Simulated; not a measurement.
# C9H15Ga: one molecule under many settings, part 2 of 2

Gaussian basis; the settings change from run to run. The steps go on from the part before.

### Step 6. wB97/cc-pVTZ-DK

Contents of in.yaml:

```yaml
crystal:
  periodic: [false, false, false]
  atoms:
    - {symbol: C, position_ang: [0.755861, -3.740320, 0.808458]}
    - {symbol: C, position_ang: [1.149307, -2.850762, -0.101685]}
    - {symbol: C, position_ang: [0.266476, -2.059428, -0.992466]}
    - {symbol: Ga, position_ang: [-0.016442, -0.337126, -0.027373]}
    - {symbol: C, position_ang: [-1.828706, 0.135382, 0.661368]}
    - {symbol: C, position_ang: [-2.226739, 0.520372, -0.712282]}
    - {symbol: C, position_ang: [-1.778939, 1.599645, -1.372195]}
    - {symbol: C, position_ang: [1.489640, 0.947257, 0.241725]}
    - {symbol: C, position_ang: [1.120624, 2.133521, 1.042181]}
    - {symbol: C, position_ang: [0.976326, 3.374750, 0.585990]}
    - {symbol: H, position_ang: [1.468780, -4.245976, 1.448187]}
    - {symbol: H, position_ang: [-0.291142, -4.001075, 0.932498]}
    - {symbol: H, position_ang: [2.215051, -2.636511, -0.176657]}
    - {symbol: H, position_ang: [-0.702154, -2.541675, -1.139754]}
    - {symbol: H, position_ang: [0.727298, -1.879315, -1.965568]}
    - {symbol: H, position_ang: [-2.426240, -0.667589, 1.083554]}
    - {symbol: H, position_ang: [-1.755673, 0.979490, 1.346002]}
    - {symbol: H, position_ang: [-2.827058, -0.200932, -1.264742]}
    - {symbol: H, position_ang: [-1.176613, 2.356045, -0.875986]}
    - {symbol: H, position_ang: [-2.047734, 1.772965, -2.406712]}
    - {symbol: H, position_ang: [2.263746, 0.356021, 0.744496]}
    - {symbol: H, position_ang: [1.879587, 1.225035, -0.741258]}
    - {symbol: H, position_ang: [0.925221, 1.952623, 2.098590]}
    - {symbol: H, position_ang: [0.676371, 4.185620, 1.238683]}
    - {symbol: H, position_ang: [1.163122, 3.621982, -0.455052]}
basis:
  gaussian: {orbitals: cc-pVTZ-DK}
hamiltonian: {xc: {name: wB97}}
```

Command:

```console
> dft run in.yaml --threads 4 --pin off --events-out ev --progress --plain --max-ram 46080MiB --backend cuda --devices 0, --max-vram 37GiB
```

The program printed:

```text
Functional definition: wB97
  name "wB97"
  cite "Chai & Head-Gordon, J. Chem. Phys. 128, 084106 (2008) doi:10.1063/1.2834918"
  cite "Becke, J. Chem. Phys. 107, 8554 (1997) doi:10.1063/1.475007"
  parameter omega = 0.4/bohr
  parameter cx1 = 1.13116
  parameter cx2 = -2.74915
  parameter cx3 = 12.0900
  parameter cx4 = -5.71642
  parameter css1 = -2.55352
  parameter css2 = 11.8926
  parameter css3 = -26.9452
  parameter css4 = 17.0927
  parameter cos1 = 3.99051
  parameter cos2 = -17.0066
  parameter cos3 = 1.07292
  parameter cos4 = 8.88211
  # The coefficients of nought are those of the uniform gas.
  exchange = spin_sum(e_x_unif_sr(omega)*poly(b97_u_x, 1, cx1, cx2, cx3, cx4)) + exact_x_lr(omega)
  correlation = spin_sum(e_c_pw_same_spin*poly(b97_u_same, 1, css1, css2, css3, css4))
      + integral(e_c_pw_opposite_spin*poly(b97_u_opposite, 1, cos1, cos2, cos3, cos4))
2755 factors; their error is unknown
908 factors; integrals over basis functions are off by at most 1.9e-5 eV
mean field evaluation 1: about -62472.5597 eV, gradient 6.3e1 eV
mean field evaluation 2: about -62477.9462 eV, gradient 4.5e1 eV
mean field evaluation 4: about -62481.8701 eV, gradient 2.5e0 eV
mean field evaluation 8: about -62481.8912 eV, gradient 1.2e-1 eV
mean field evaluation 16: about -62481.8364 eV, gradient 8.9e-4 eV
mean field -62481.83639197 eV, -2296.1651356952 hartree, gradient 2.0e-5 eV, S^2 0.000000; 0 other end points of the search recorded, 0 dependent functions left out
reference -62481.83637617 eV, -2296.1651351143 hartree; 50, 50 occupied and 473, 473 virtual orbitals, 2755 factors
Total energy: -62481.83637617 eV, -2296.1651351143 hartree
Relativity: scalar
```

It took 7.5 s on 1 × H100 (card shared with other runs) with 4 threads of AMD EPYC 7R13, shared host; peak host memory 1.2 GiB.

### Step 7. wPBEh/STO-3G

in.yaml, as its differences from that of step 6:

```diff
@@ -29,3 +29,4 @@
 basis:
-  gaussian: {orbitals: cc-pVTZ-DK}
-hamiltonian: {xc: {name: wB97}}
+  gaussian: {orbitals: STO-3G}
+hamiltonian: {xc: {name: wPBEh}}
+output: {forces: true}
```

Command:

```console
> dft run in.yaml --threads 4 --pin off --events-out ev --progress --plain --max-ram 46080MiB --backend cpu
```

The program printed:

```text
Functional definition: wPBEh
  name "wPBEh"
  cite "Heyd, Scuseria & Ernzerhof, J. Chem. Phys. 118, 8207 (2003) doi:10.1063/1.1564060"
  cite "Krukau, Vydrov, Izmaylov & Scuseria, J. Chem. Phys. 125, 224106 (2006) doi:10.1063/1.2404663"
  cite "Heyd & Scuseria, J. Chem. Phys. 120, 7274 (2004) doi:10.1063/1.1668634"
  cite "Ernzerhof & Perdew, J. Chem. Phys. 109, 3313 (1998) doi:10.1063/1.476928"
  cite "Perdew, Burke & Ernzerhof, Phys. Rev. Lett. 77, 3865 (1996) doi:10.1103/PhysRevLett.77.3865"
  parent pbe
  parameter a = 0.25
  parameter omega = 0.11/bohr
  exchange = wpbe_x - a*pbe_x_sr(omega) + a*exact_x_sr(omega)
  correlation = pbe_c
1025 factors; integrals over basis functions are off by at most 9.7e-5 eV
148 factors; integrals over basis functions are off by at most 1.9e-7 eV
mean field evaluation 1: about -59986.1296 eV, gradient 3.3e2 eV
mean field evaluation 2: about -60691.3454 eV, gradient 2.2e2 eV
mean field evaluation 4: about -60880.7083 eV, gradient 2.0e2 eV
mean field evaluation 8: about -61206.3749 eV, gradient 1.1e1 eV
mean field evaluation 16: about -61206.8065 eV, gradient 2.2e-1 eV
mean field evaluation 32: about -61206.8071 eV, gradient 4.7e-5 eV
mean field -61206.80708364 eV, -2249.3086728600 hartree, gradient 2.9e-5 eV, S^2 0.000000; 4 other end points of the search recorded, 0 dependent functions left out
the calculation of the forces begins
reference -61206.80712335 eV, -2249.3086743190 hartree; 50, 50 occupied and 28, 28 virtual orbitals, 1025 factors
Total energy: -61206.80712335 eV, -2249.3086743190 hartree
Atom 0 at     0.755861    -3.740320     0.808458 Å, force    -0.095386     0.058756    -0.189013 eV/Å
Atom 1 at     1.149307    -2.850762    -0.101685 Å, force     0.582081    -0.560081     0.650675 eV/Å
Atom 2 at     0.266476    -2.059428    -0.992466 Å, force    -1.301157     3.085837     0.573776 eV/Å
Atom 3 at    -0.016442    -0.337126    -0.027373 Å, force    -0.551903     0.122515     0.094456 eV/Å
Atom 4 at    -1.828706     0.135382     0.661368 Å, force     3.204147    -0.819788     0.058952 eV/Å
Atom 5 at    -2.226739     0.520372    -0.712282 Å, force    -0.245539    -0.314984    -0.526614 eV/Å
Atom 6 at    -1.778939     1.599645    -1.372195 Å, force     0.416875     0.209392     0.057579 eV/Å
Atom 7 at     1.489640     0.947257     0.241725 Å, force    -1.871908    -2.610913    -1.192839 eV/Å
Atom 8 at     1.120624     2.133521     1.042181 Å, force    -0.190829     0.918685     0.532803 eV/Å
Atom 9 at     0.976326     3.374750     0.585990 Å, force     0.056860    -0.146433    -0.102618 eV/Å
Atom 10 at     1.468780    -4.245976     1.448187 Å, force     0.220152    -0.228795     0.240491 eV/Å
Atom 11 at    -0.291142    -4.001075     0.932498 Å, force    -0.284309    -0.084713     0.105433 eV/Å
Atom 12 at     2.215051    -2.636511    -0.176657 Å, force     0.365178     0.117874    -0.075738 eV/Å
Atom 13 at    -0.702154    -2.541675    -1.139754 Å, force    -0.079560    -0.287751    -0.101100 eV/Å
Atom 14 at     0.727298    -1.879315    -1.965568 Å, force     0.128456    -0.157857    -0.227483 eV/Å
Atom 15 at    -2.426240    -0.667589     1.083554 Å, force    -0.228904    -0.140804     0.069447 eV/Å
Atom 16 at    -1.755673     0.979490     1.346002 Å, force    -0.241794     0.208258     0.195148 eV/Å
Atom 17 at    -2.827058    -0.200932    -1.264742 Å, force    -0.277830    -0.302695    -0.190525 eV/Å
Atom 18 at    -1.176613     2.356045    -0.875986 Å, force     0.158349     0.310068     0.135445 eV/Å
Atom 19 at    -2.047734     1.772965    -2.406712 Å, force    -0.032689     0.108900    -0.432796 eV/Å
Atom 20 at     2.263746     0.356021     0.744496 Å, force     0.192307    -0.021866     0.125283 eV/Å
Atom 21 at     1.879587     1.225035    -0.741258 Å, force     0.206461     0.219723    -0.072476 eV/Å
Atom 22 at     0.925221     1.952623     2.098590 Å, force    -0.061106    -0.135505     0.365205 eV/Å
Atom 23 at     0.676371     4.185620     1.238683 Å, force    -0.099734     0.320783     0.178115 eV/Å
Atom 24 at     1.163122     3.621982    -0.455052 Å, force     0.031782     0.131392    -0.271607 eV/Å
Dipole moment:    -0.141955    -0.014085    -0.146216 e Å
```

Run time: 6 s. Hardware: 4 threads of AMD EPYC 7R13, shared host; peak memory 0.31 GiB.

Largest force 3.427 eV/Å, dipole 0.98 D.

### Step 8. BHLYP/cc-pVDZ

This run has D3(BJ) with three-body dispersion.

in.yaml, as its differences from that of step 7:

```diff
@@ -29,4 +29,3 @@
 basis:
-  gaussian: {orbitals: STO-3G}
-hamiltonian: {xc: {name: wPBEh}}
-output: {forces: true}
+  gaussian: {orbitals: cc-pVDZ}
+hamiltonian: {xc: {name: BHLYP}, dispersion: d3bjatm}
```

The command is unchanged.

The program printed:

```text
Functional definition: BHLYP
  name "BHLYP"
  cite "Becke, J. Chem. Phys. 98, 1372 (1993) doi:10.1063/1.464304"
  cite "Becke, Phys. Rev. A 38, 3098 (1988) doi:10.1103/PhysRevA.38.3098"
  cite "Lee, Yang & Parr, Phys. Rev. B 37, 785 (1988) doi:10.1103/PhysRevB.37.785"
  parameter a = 0.5
  exchange = (1 - a)*b88_x + a*exact_x
  correlation = lyp_c
3134 factors; their error is unknown
mean field evaluation 1: about -61934.1683 eV, gradient 6.7e1 eV
mean field evaluation 2: about -61938.3756 eV, gradient 5.4e1 eV
mean field evaluation 4: about -61945.7918 eV, gradient 2.0e0 eV
mean field evaluation 8: about -61945.8023 eV, gradient 1.2e-1 eV
mean field evaluation 16: about -61946.4607 eV, gradient 1.1e-4 eV
mean field -61946.46067878 eV, -2276.4904411261 hartree, gradient 5.4e-5 eV, S^2 0.000000; 0 other end points of the search recorded, 0 dependent functions left out
reference -61946.46091688 eV, -2276.4904498762 hartree; 50, 50 occupied and 178, 178 virtual orbitals, 3134 factors
Total energy: -61947.37562025 eV, -2276.5240646050 hartree
```

Run time: 7.5 s. Hardware: 4 threads of AMD EPYC 7R13, shared host; peak memory 1.1 GiB.

### Step 9. r2SCAN/def2-mTZVP

This run has atoms shaken by 0.08 Å.

Contents of in.yaml:

```yaml
crystal:
  periodic: [false, false, false]
  atoms:
    - {symbol: C, position_ang: [0.663568, -3.763169, 0.649185]}
    - {symbol: C, position_ang: [1.098743, -2.955019, -0.229332]}
    - {symbol: C, position_ang: [0.337623, -2.099710, -1.077635]}
    - {symbol: Ga, position_ang: [-0.161068, -0.267967, -0.101654]}
    - {symbol: C, position_ang: [-1.837547, -0.049310, 0.546980]}
    - {symbol: C, position_ang: [-2.114096, 0.602505, -0.751530]}
    - {symbol: C, position_ang: [-1.685777, 1.614607, -1.398993]}
    - {symbol: C, position_ang: [1.427533, 0.846259, 0.384618]}
    - {symbol: C, position_ang: [1.109128, 2.132366, 1.036826]}
    - {symbol: C, position_ang: [0.843022, 3.329620, 0.682702]}
    - {symbol: H, position_ang: [1.429626, -4.340556, 1.491705]}
    - {symbol: H, position_ang: [-0.339213, -4.033819, 0.856491]}
    - {symbol: H, position_ang: [2.226120, -2.677616, -0.200491]}
    - {symbol: H, position_ang: [-0.706202, -2.542902, -1.047105]}
    - {symbol: H, position_ang: [0.796777, -1.884099, -1.993924]}
    - {symbol: H, position_ang: [-2.486293, -0.631529, 1.127778]}
    - {symbol: H, position_ang: [-1.764730, 0.986874, 1.346209]}
    - {symbol: H, position_ang: [-2.773951, -0.147506, -1.349740]}
    - {symbol: H, position_ang: [-1.048510, 2.379301, -0.916467]}
    - {symbol: H, position_ang: [-1.959009, 1.797453, -2.316680]}
    - {symbol: H, position_ang: [2.170916, 0.357886, 0.689091]}
    - {symbol: H, position_ang: [1.902964, 1.067484, -0.757504]}
    - {symbol: H, position_ang: [0.885323, 2.030701, 2.130551]}
    - {symbol: H, position_ang: [0.670168, 4.223665, 1.277724]}
    - {symbol: H, position_ang: [1.086467, 3.693228, -0.486470]}
basis:
  gaussian: {orbitals: def2-mTZVP}
hamiltonian: {xc: {name: r2SCAN}}
output: {forces: true}
```

The command is unchanged.

The program printed:

```text
Functional definition: r2SCAN
  name "r2SCAN"
  cite "Furness, Kaplan, Ning, Perdew & Sun, J. Phys. Chem. Lett. 11, 8208 (2020) doi:10.1021/acs.jpclett.0c02405"
  cite "Furness, Kaplan, Ning, Perdew & Sun, J. Phys. Chem. Lett. 11, 9248 (2020) doi:10.1021/acs.jpclett.0c03077"
  parent r2scan
  parameter k0 = 0.174
  parameter k1 = 0.065
  parameter a1 = 4.9479
  exchange = r2scan_x(k0 = k0, k1 = k1, a1 = a1)
  correlation = r2scan_c
2691 factors; their error is unknown
mean field evaluation 1: about -61910.2159 eV, gradient 1.2e2 eV
mean field evaluation 2: about -61868.1574 eV, gradient 1.7e2 eV
mean field evaluation 4: about -61945.1458 eV, gradient 1.4e1 eV
mean field evaluation 8: about -61945.5878 eV, gradient 3.0e-1 eV
mean field evaluation 16: about -61945.4819 eV, gradient 6.5e-3 eV
mean field -61945.48186008 eV, -2276.4544702024 hartree, gradient 3.9e-5 eV, S^2 0.000000; 0 other end points of the search recorded, 0 dependent functions left out
the calculation of the forces begins
reference -61945.48187850 eV, -2276.4544708790 hartree; 50, 50 occupied and 202, 202 virtual orbitals, 2691 factors
Total energy: -61945.48187850 eV, -2276.4544708790 hartree
Atom 0 at     0.663568    -3.763169     0.649185 Å, force     1.839368    -4.644185     5.724962 eV/Å
Atom 1 at     1.098743    -2.955019    -0.229332 Å, force     4.476228     3.330627    -1.151774 eV/Å
Atom 2 at     0.337623    -2.099710    -1.077635 Å, force    -3.267370     0.906018     1.401068 eV/Å
Atom 3 at    -0.161068    -0.267967    -0.101654 Å, force     4.485397    -2.262178    -0.650710 eV/Å
Atom 4 at    -1.837547    -0.049310     0.546980 Å, force    -0.733299     6.331442     3.592177 eV/Å
Atom 5 at    -2.114096     0.602505    -0.751530 Å, force    -4.767076    -6.377647     0.399444 eV/Å
Atom 6 at    -1.685777     1.614607    -1.398993 Å, force     3.612472     3.188129     3.573169 eV/Å
Atom 7 at     1.427533     0.846259     0.384618 Å, force    -4.808140     5.372173    -6.807490 eV/Å
Atom 8 at     1.109128     2.132366     1.036826 Å, force    -0.086483    -3.361161     3.451546 eV/Å
Atom 9 at     0.843022     3.329620     0.682702 Å, force     0.957784     4.749603    -5.560845 eV/Å
Atom 10 at     1.429626    -4.340556     1.491705 Å, force    -2.028950     1.706818    -2.609777 eV/Å
Atom 11 at    -0.339213    -4.033819     0.856491 Å, force    -1.122460    -0.102175    -0.218146 eV/Å
Atom 12 at     2.226120    -2.677616    -0.200491 Å, force    -1.544249    -0.800449    -0.157599 eV/Å
Atom 13 at    -0.706202    -2.542902    -1.047105 Å, force     0.829242     0.537186    -1.162200 eV/Å
Atom 14 at     0.796777    -1.884099    -1.993924 Å, force     0.176059     0.034535    -1.676374 eV/Å
Atom 15 at    -2.486293    -0.631529     1.127778 Å, force    -1.273049    -1.280543    -0.302588 eV/Å
Atom 16 at    -1.764730     0.986874     1.346209 Å, force     0.289249    -2.720748    -1.811971 eV/Å
Atom 17 at    -2.773951    -0.147506    -1.349740 Å, force     0.864538     1.291770     0.427586 eV/Å
Atom 18 at    -1.048510     2.379301    -0.916467 Å, force    -0.283418    -0.276925    -0.162861 eV/Å
Atom 19 at    -1.959009     1.797453    -2.316680 Å, force    -1.359081     0.832572    -4.947778 eV/Å
Atom 20 at     2.170916     0.357886     0.689091 Å, force     5.780355    -4.229099     3.576189 eV/Å
Atom 21 at     1.902964     1.067484    -0.757504 Å, force    -1.390432    -0.147639     2.355500 eV/Å
Atom 22 at     0.885323     2.030701     2.130551 Å, force     0.407968    -0.436584    -0.436785 eV/Å
Atom 23 at     0.670168     4.223665     1.277724 Å, force    -0.287808    -0.584273     0.416191 eV/Å
Atom 24 at     1.086467     3.693228    -0.486470 Å, force    -0.766845    -1.057268     2.739066 eV/Å
Dipole moment:    -0.313993     0.252232    -0.073081 e Å
```

It took 12 s on 4 threads of AMD EPYC 7R13, shared host; peak memory 0.61 GiB.

Largest force 9.916 eV/Å, dipole 1.97 D.

### Step 10. All runs side by side

```
              level  charge  multiplicity              geometry  functions  energy (eV)   time
         PBE/6-31G*       0             1  scaled, point charge        200   -61920.299  3.4 s
   SVWN5/def2-TZVPD       0             1               relaxed        522   -61785.665  5.5 s
  SVWN5/def2-mTZVPP       0             1                scaled        282   -61761.503  2.3 s
PBEsol/x2c-TZVPPall       0             1                shaken        537   -62361.817  2.8 s
    wB97/cc-pVTZ-DK       0             1               relaxed        523   -62481.836  7.5 s
       wPBEh/STO-3G       0             1               relaxed         78   -61206.807    6 s
      BHLYP/cc-pVDZ       0             1               relaxed        228   -61947.376  7.5 s
  r2SCAN/def2-mTZVP       0             1                shaken        252   -61945.482   12 s
```

### Step 11. What came out

What follows sums up all 2 parts.

| quantity | value |
| --- | --- |
| runs | 8 |
| quickest | SVWN5/def2-mTZVPP, 2.3 s |
| slowest | r2SCAN/def2-mTZVP, 12 s |
| spread of total energies, same state and geometry | 1275.0 eV |
| dipole, same state and geometry | 0.50 to 0.98 D |

Run time spans a factor of 5, from SVWN5/def2-mTZVPP to r2SCAN/def2-mTZVP. The jobs differ in tasks and options as well as level. The totals spread over 1275 eV; they can't be compared across methods or bases. Some of these runs are scalar-relativistic and others not, which shifts the totals of all-electron atoms past neon by eV; core potentials, where a basis has them, take the core out of the total altogether. At the PBE0-D4/def2-TZVP geometry and in the same state, runs without warnings or point charges leave forces up to 3.43 eV/Å (wPBEh/STO-3G), against 9.9 eV/Å where the atoms were moved.
